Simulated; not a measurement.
# AsBCl3H3: a spread of methods and bases

How do the results and run time of AsBCl3H3 respond when the settings are drawn wide?

Computed with an electronic-structure code, Gaussian basis. Level: the settings change from run to run.

## (1) The geometry

The structure was relaxed beforehand with PBE0-D4 in a triple-zeta def2 set.

SMILES `Cl[B-](Cl)(Cl)[AsH3+]`, 8 atoms, charge 0, spin multiplicity 1.

Atoms are counted from 1 here; the program's logs count them from 0.

Bond lengths: Cl1–B2 1.814 Å, B2–Cl3 1.814 Å, B2–Cl4 1.814 Å, B2–As5 2.148 Å, As5–H6 1.503 Å, As5–H7 1.503 Å, As5–H8 1.503 Å. Angles: Cl1–B2–Cl3 114.6°, Cl1–B2–Cl4 114.6°, Cl1–B2–As5 103.7°, Cl3–B2–Cl4 114.6°, Cl3–B2–As5 103.7°, Cl4–B2–As5 103.7°, B2–As5–H6 116.7°, B2–As5–H7 116.7°, B2–As5–H8 116.7°, H6–As5–H7 101.4°, H6–As5–H8 101.4°, H7–As5–H8 101.4°.

## (2) BLYP/6-31G

This run has charge +1, multiplicity 2, restricted open-shell orbitals, density fitting with cc-pVTZ-jkfit, a point charge of 1.00 e beside it, the search for lower states set to full.

The input, in.yaml:

```yaml
crystal:
  periodic: [false, false, false]
  atoms:
    - {symbol: Cl, position_ang: [-1.525241, -1.674440, 0.709764]}
    - {symbol: B, position_ang: [0.059099, -1.172051, -0.017906]}
    - {symbol: Cl, position_ang: [1.511492, -1.553244, 1.000544]}
    - {symbol: Cl, position_ang: [0.243707, -1.577948, -1.776709]}
    - {symbol: As, position_ang: [-0.028587, 0.974243, 0.002445]}
    - {symbol: H, position_ang: [-0.184424, 1.631205, 1.345269]}
    - {symbol: H, position_ang: [-1.148599, 1.611440, -0.771230]}
    - {symbol: H, position_ang: [1.164653, 1.703795, -0.547975]}
basis:
  gaussian: {orbitals: 6-31G, fitting: {mean_field: cc-pVTZ-jkfit}, point_charges: [{charge: 1.00, position_ang: [6.121, -0.089, -0.615]}]}
total_charge: 1
magnetization: {spin_polarized: false, initial_magnetization: 1}
hamiltonian: {xc: {name: BLYP}}
scf: {lower_state_search: full}
output: {forces: true}
```

On the command line:

```bash
> dft run in.yaml --threads 4 --pin off --events-out ev --progress --plain --max-ram 10444MiB
```

Log (excerpt; [...] marks lines left out):

```text
Functional definition: BLYP
  name "BLYP"
  cite "Becke, Phys. Rev. A 38, 3098 (1988) doi:10.1103/PhysRevA.38.3098"
  cite "Lee, Yang & Parr, Phys. Rev. B 37, 785 (1988) doi:10.1103/PhysRevB.37.785"
[...]
739 factors; integrals over basis functions are off by at most 3.0e-2 eV
[...]
mean field -99112.30664705 eV, -3642.3100885449 hartree, gradient 4.2e-6 eV, S^2 0.750000; 20 other end points of the search recorded, 0 dependent functions left out
[...]
reference -99112.30697947 eV, -3642.3101007609 hartree; 46, 45 occupied and 37, 38 virtual orbitals, 739 factors
Total energy: -99112.30697947 eV, -3642.3101007609 hartree
Atom 0 at    -1.525241    -1.674440     0.709764 Å, force    -1.191798    -0.455944     0.516261 eV/Å
Atom 1 at     0.059099    -1.172051    -0.017906 Å, force    -0.098444     0.265251     0.005137 eV/Å
Atom 2 at     1.511492    -1.553244     1.000544 Å, force     1.165285    -0.371827     0.821564 eV/Å
Atom 3 at     0.243707    -1.577948    -1.776709 Å, force     0.105931    -0.409732    -1.365569 eV/Å
Atom 4 at    -0.028587     0.974243     0.002445 Å, force    -0.355086     1.409843     0.074733 eV/Å
Atom 5 at    -0.184424     1.631205     1.345269 Å, force    -0.012640    -0.143666     0.393073 eV/Å
Atom 6 at    -1.148599     1.611440    -0.771230 Å, force    -0.295656    -0.148195    -0.239042 eV/Å
Atom 7 at     1.164653     1.703795    -0.547975 Å, force     0.366409    -0.115690    -0.179302 eV/Å
Dipole moment:    -0.330924     0.852425     0.003821 e Å
```

It took 14 s on 4 threads of Arm Neoverse V1, shared host.

Largest force 1.473 eV/Å.

## (3) B3LYP5/def2-mTZVP

Options: finite nuclei.

Edit in.yaml of step 2 so:

```diff
@@ -12,7 +12,4 @@
 basis:
-  gaussian: {orbitals: 6-31G, fitting: {mean_field: cc-pVTZ-jkfit}, point_charges: [{charge: 1.00, position_ang: [6.121, -0.089, -0.615]}]}
-total_charge: 1
-magnetization: {spin_polarized: false, initial_magnetization: 1}
-hamiltonian: {xc: {name: BLYP}}
-scf: {lower_state_search: full}
+  gaussian: {orbitals: def2-mTZVP, nuclear_model: gaussian}
+hamiltonian: {xc: {name: B3LYP5}}
 output: {forces: true}
```

Launched as before.

Log (excerpt; [...] marks lines left out):

```text
Functional definition: B3LYP5
  name "B3LYP5"
  cite "Stephens, Devlin, Chabalowski & Frisch, J. Phys. Chem. 98, 11623 (1994) doi:10.1021/j100096a001"
  cite "Becke, Phys. Rev. A 38, 3098 (1988) doi:10.1103/PhysRevA.38.3098"
  cite "Lee, Yang & Parr, Phys. Rev. B 37, 785 (1988) doi:10.1103/PhysRevB.37.785"
  cite "Vosko, Wilk & Nusair, Can. J. Phys. 58, 1200 (1980) doi:10.1139/p80-159"
[...]
1218 factors; integrals over basis functions are off by at most 8.7e-4 eV
[...]
mean field -99130.32093171 eV, -3642.9721012954 hartree, gradient 4.9e-5 eV, S^2 0.000000; 0 other end points of the search recorded, 0 dependent functions left out
[...]
reference -99130.32122080 eV, -3642.9721119193 hartree; 46, 46 occupied and 84, 84 virtual orbitals, 1218 factors
Total energy: -99130.32122080 eV, -3642.9721119193 hartree
Atom 0 at    -1.525241    -1.674440     0.709764 Å, force    -0.429915    -0.171082     0.197807 eV/Å
Atom 1 at     0.059099    -1.172051    -0.017906 Å, force    -0.001304     0.029291    -0.000213 eV/Å
Atom 2 at     1.511492    -1.553244     1.000544 Å, force     0.396682    -0.137841     0.277052 eV/Å
Atom 3 at     0.243707    -1.577948    -1.776709 Å, force     0.051753    -0.145168    -0.479116 eV/Å
Atom 4 at    -0.028587     0.974243     0.002445 Å, force    -0.009290     0.229869     0.002570 eV/Å
Atom 5 at    -0.184424     1.631205     1.345269 Å, force    -0.010740     0.063872     0.086159 eV/Å
Atom 6 at    -1.148599     1.611440    -0.771230 Å, force    -0.072623     0.062561    -0.049216 eV/Å
Atom 7 at     1.164653     1.703795    -0.547975 Å, force     0.075436     0.068498    -0.035044 eV/Å
Dipole moment:    -0.047376     1.159845     0.011106 e Å
```

Run time: 2.9 s. Hardware: 4 threads of Arm Neoverse V1, shared host; peak memory 0.33 GiB.

Largest force 0.503 eV/Å, dipole 5.58 D.

## (4) B2GP-PLYP/pcseg-2

Set apart from the defaults: the search for lower states set to full.

Edit in.yaml of step 3 so:

```diff
@@ -12,4 +12,5 @@
 basis:
-  gaussian: {orbitals: def2-mTZVP, nuclear_model: gaussian}
-hamiltonian: {xc: {name: B3LYP5}}
+  gaussian: {orbitals: pcseg-2}
+hamiltonian: {xc: {name: B2GP-PLYP}}
+scf: {lower_state_search: full}
 output: {forces: true}
```

Same command.

Log (excerpt; [...] marks lines left out):

```text
Functional definition: B2GP-PLYP
  name "B2GP-PLYP"
  cite "Karton, Tarnopolsky, Lamère, Schatz & Martin, J. Phys. Chem. A 112, 12868 (2008) doi:10.1021/jp801805p"
  cite "Becke, Phys. Rev. A 38, 3098 (1988) doi:10.1103/PhysRevA.38.3098"
  cite "Lee, Yang & Parr, Phys. Rev. B 37, 785 (1988) doi:10.1103/PhysRevB.37.785"
[...]
1368 factors; integrals over basis functions are off by at most 8.6e-4 eV
[...]
mean field -99099.89221282 eV, -3641.8538665015 hartree, gradient 7.4e-6 eV, S^2 0.000000; 0 other end points of the search recorded, 0 dependent functions left out
25 core orbitals not correlated: weight in the atoms' cores, before any rotation towards them, 1.000 or more for the frozen orbitals, at most 0.000 for the correlated occupied ones
reference -99099.89235070 eV, -3641.8538715686 hartree; 21, 21 occupied and 171, 171 virtual orbitals, 1368 factors
second order -27.49072252 eV of doubles, -0.00000000 eV of singles
[...]
Total energy: -99109.78901081 eV, -3642.2175671194 hartree
Atom 0 at    -1.525241    -1.674440     0.709764 Å, force    -0.031718    -0.016540     0.014653 eV/Å
Atom 1 at     0.059099    -1.172051    -0.017906 Å, force     0.001247    -0.033159    -0.000854 eV/Å
Atom 2 at     1.511492    -1.553244     1.000544 Å, force     0.029484    -0.013940     0.020587 eV/Å
Atom 3 at     0.243707    -1.577948    -1.776709 Å, force     0.004073    -0.014987    -0.035539 eV/Å
Atom 4 at    -0.028587     0.974243     0.002445 Å, force    -0.016476     0.408279     0.004107 eV/Å
Atom 5 at    -0.184424     1.631205     1.345269 Å, force     0.022112    -0.107468    -0.183780 eV/Å
Atom 6 at    -1.148599     1.611440    -0.771230 Å, force     0.153783    -0.104813     0.105716 eV/Å
Atom 7 at     1.164653     1.703795    -0.547975 Å, force    -0.162504    -0.117373     0.075109 eV/Å
Dipole moment:    -0.047318     1.158389     0.011090 e Å
```

Run time: 17 s. Hardware: 4 threads of Arm Neoverse V1, shared host; peak memory 0.73 GiB.

Largest force 0.409 eV/Å, dipole 5.57 D.

## (5) wPBEh/STO-3G

Set apart from the defaults: coordinates scaled by 0.96, density fitting with cc-pVTZ-jkfit, finite nuclei, high accuracy.

The input, in.yaml:

```yaml
crystal:
  periodic: [false, false, false]
  atoms:
    - {symbol: Cl, position_ang: [-1.464231, -1.607463, 0.681374]}
    - {symbol: B, position_ang: [0.056735, -1.125169, -0.017190]}
    - {symbol: Cl, position_ang: [1.451032, -1.491114, 0.960523]}
    - {symbol: Cl, position_ang: [0.233958, -1.514830, -1.705641]}
    - {symbol: As, position_ang: [-0.027443, 0.935273, 0.002347]}
    - {symbol: H, position_ang: [-0.177047, 1.565956, 1.291458]}
    - {symbol: H, position_ang: [-1.102655, 1.546983, -0.740381]}
    - {symbol: H, position_ang: [1.118067, 1.635643, -0.526056]}
basis:
  gaussian: {orbitals: STO-3G, fitting: {mean_field: cc-pVTZ-jkfit}, nuclear_model: gaussian}
hamiltonian: {xc: {name: wPBEh}}
accuracy: high
output: {forces: true}
```

The command is unchanged.

Log (excerpt; [...] marks lines left out):

```text
Functional definition: wPBEh
  name "wPBEh"
  cite "Heyd, Scuseria & Ernzerhof, J. Chem. Phys. 118, 8207 (2003) doi:10.1063/1.1564060"
  cite "Krukau, Vydrov, Izmaylov & Scuseria, J. Chem. Phys. 125, 224106 (2006) doi:10.1063/1.2404663"
  cite "Heyd & Scuseria, J. Chem. Phys. 120, 7274 (2004) doi:10.1063/1.1668634"
  cite "Ernzerhof & Perdew, J. Chem. Phys. 109, 3313 (1998) doi:10.1063/1.476928"
  cite "Perdew, Burke & Ernzerhof, Phys. Rev. Lett. 77, 3865 (1996) doi:10.1103/PhysRevLett.77.3865"
  parent pbe
[...]
739 factors; integrals over basis functions are off by at most 1.7e-2 eV
739 factors; integrals over basis functions are off by at most 2.3e-10 eV
[...]
mean field -98015.62399253 eV, -3602.0077443492 hartree, gradient 4.6e-8 eV, S^2 0.000000; 0 other end points of the search recorded, 0 dependent functions left out
[...]
reference -98015.62399479 eV, -3602.0077444323 hartree; 46, 46 occupied and 7, 7 virtual orbitals, 739 factors
Total energy: -98015.62399479 eV, -3602.0077444323 hartree
Atom 0 at    -1.464231    -1.607463     0.681374 Å, force    -3.201763    -1.274028     1.472972 eV/Å
Atom 1 at     0.056735    -1.125169    -0.017190 Å, force    -0.064508     1.574329     0.014467 eV/Å
Atom 2 at     1.451032    -1.491114     0.960523 Å, force     2.955132    -1.028123     2.062678 eV/Å
Atom 3 at     0.233958    -1.514830    -1.705641 Å, force     0.384803    -1.078989    -3.568076 eV/Å
Atom 4 at    -0.027443     0.935273     0.002347 Å, force    -0.044695     1.097356     0.011441 eV/Å
Atom 5 at    -0.177047     1.565956     1.291458 Å, force    -0.061265     0.229459     0.540957 eV/Å
Atom 6 at    -1.102655     1.546983    -0.740381 Å, force    -0.450223     0.221322    -0.312184 eV/Å
Atom 7 at     1.118067     1.635643    -0.526056 Å, force     0.482519     0.258674    -0.222256 eV/Å
Dipole moment:    -0.064680     1.583552     0.015132 e Å
```

Run time: 2 s. Hardware: 4 threads of Arm Neoverse V1, shared host.

Largest force 3.748 eV/Å, dipole 7.61 D.

## (6) B97M-V/def2-SVPD

Options: relativity set to scalar.

The input, in.yaml:

```yaml
crystal:
  periodic: [false, false, false]
  atoms:
    - {symbol: Cl, position_ang: [-1.525241, -1.674440, 0.709764]}
    - {symbol: B, position_ang: [0.059099, -1.172051, -0.017906]}
    - {symbol: Cl, position_ang: [1.511492, -1.553244, 1.000544]}
    - {symbol: Cl, position_ang: [0.243707, -1.577948, -1.776709]}
    - {symbol: As, position_ang: [-0.028587, 0.974243, 0.002445]}
    - {symbol: H, position_ang: [-0.184424, 1.631205, 1.345269]}
    - {symbol: H, position_ang: [-1.148599, 1.611440, -0.771230]}
    - {symbol: H, position_ang: [1.164653, 1.703795, -0.547975]}
basis:
  gaussian: {orbitals: def2-SVPD}
hamiltonian: {xc: {name: B97M-V}, pseudopotentials: {relativity: scalar}}
output: {forces: true}
```

Same command.

Log (excerpt; [...] marks lines left out):

```text
Functional definition: B97M-V
  name "B97M-V"
  cite "Mardirossian & Head-Gordon, J. Chem. Phys. 142, 074111 (2015) doi:10.1063/1.4907719"
  cite "Becke, J. Chem. Phys. 107, 8554 (1997) doi:10.1063/1.475007"
  cite "Vydrov & Van Voorhis, J. Chem. Phys. 133, 244103 (2010) doi:10.1063/1.3521275"
  # Of w^i u^j: cxij and so on, Table III.
[...]
  gx(w, u) = cx00 + cx01*u + cx02*u^2 + (cx10 + cx11*u)*w
  gss(w, u) = css00 + css02*u^2 + css10*w + (css32*w^3 + css42*w^4)*u^2
  gos(w, u) = cos00 + cos01*u + cos03*u^3 + cos10*w + cos32*w^3*u^2
[...]
      + integral(e_c_pw_mod_opposite_spin*gos(b97_w_opposite, b97_u_opposite)) + vv10(b, c)
1579 factors; their error is unknown
[...]
mean field -99728.49501258 eV, -3664.9545933106 hartree, gradient 2.3e-5 eV, S^2 0.000000; 0 other end points of the search recorded, 0 dependent functions left out
[...]
reference -99728.49508803 eV, -3664.9545960834 hartree; 46, 46 occupied and 117, 117 virtual orbitals, 1579 factors
Total energy: -99728.49508803 eV, -3664.9545960834 hartree
Relativity: scalar
Atom 0 at    -1.525241    -1.674440     0.709764 Å, force    -0.144927    -0.047853     0.066588 eV/Å
Atom 1 at     0.059099    -1.172051    -0.017906 Å, force    -0.007431     0.171521     0.001290 eV/Å
Atom 2 at     1.511492    -1.553244     1.000544 Å, force     0.132987    -0.036537     0.093080 eV/Å
Atom 3 at     0.243707    -1.577948    -1.776709 Å, force     0.017257    -0.039335    -0.160889 eV/Å
Atom 4 at    -0.028587     0.974243     0.002445 Å, force    -0.001307     0.030566     0.000652 eV/Å
Atom 5 at    -0.184424     1.631205     1.345269 Å, force     0.007456    -0.025255    -0.064800 eV/Å
Atom 6 at    -1.148599     1.611440    -0.771230 Å, force     0.053868    -0.024373     0.037468 eV/Å
Atom 7 at     1.164653     1.703795    -0.547975 Å, force    -0.057904    -0.028734     0.026610 eV/Å
Dipole moment:    -0.044048     1.078294     0.010321 e Å
```

Run time: 11 s. Hardware: 4 threads of Arm Neoverse V1, shared host; peak memory 0.36 GiB.

Largest force 0.172 eV/Å, dipole 5.18 D.

[end of part 1 of 2]
